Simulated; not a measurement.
Predict the output of the script below (Python API).

`inpt.py`
```python
import warnings

import dft as az
import numpy as np

config = {
    'functional': 'pbe',
    'mixing_beta': 0.2,
    'occupations': 'Marzari-Vanderbilt',
    'sigma': 0.3,
    'k_density': 4.3,
}

warnings.simplefilter('ignore', az.DeckWarning)

vectors = np.array([
    [1.5824, 0.9136, 4.3286],
    [-1.5824, 0.9136, 4.3286],
    [0.0, -1.8272, 4.3286],
])
system = (
    az.Lattice.of(vectors)
    .atom('In', (0.5, 0.5, 0.5))
    .atom('Pt', (0.0, 0.0, 0.0))
)

calc = (
    system.calculation()
    .functional(config['functional'])
    .mixing('anderson', beta=config['mixing_beta'])
    .occupations(config['occupations'], width=config['sigma'])
    .kpoints(density=config['k_density'])
    .forces()
    .checkpoint(write='inpt.run')
)
with az.exiting_at_sigterm():
    done = calc.run(resume=True)
print('returned:', type(done).__name__)
print(f'F = {done.report["free_energy_ev"]:.5f} eV, {done.report["n_iterations"]} iterations')
```

```console
$ python inpt.py
returned: RunOutcome
F = -18121.36666 eV, 9 iterations
```

```console
$ python inpt.py
returned: CompletedStep
F = -18121.36666 eV, 9 iterations
```

What to keep in mind:
- These settings explore the input space; cutoff and mesh may be short of convergence.
- The mesh is modest for a metal, so energies can be off by several to tens of meV an atom and pressures by half a GPa or more; differences at equal mesh fare better.
- Spin-orbit coupling, which matters for elements this heavy, is left out.
- This cell is a computed structure, which may not be the phase found in nature.
- Hardware and time: 4.4 s on 1 thread of Intel(R) Xeon(R) Platinum 8559C (Emerald Rapids) (shared host), peak memory 0.47 GiB.

(Lines on the test bed's own set-up are left out of the output.)
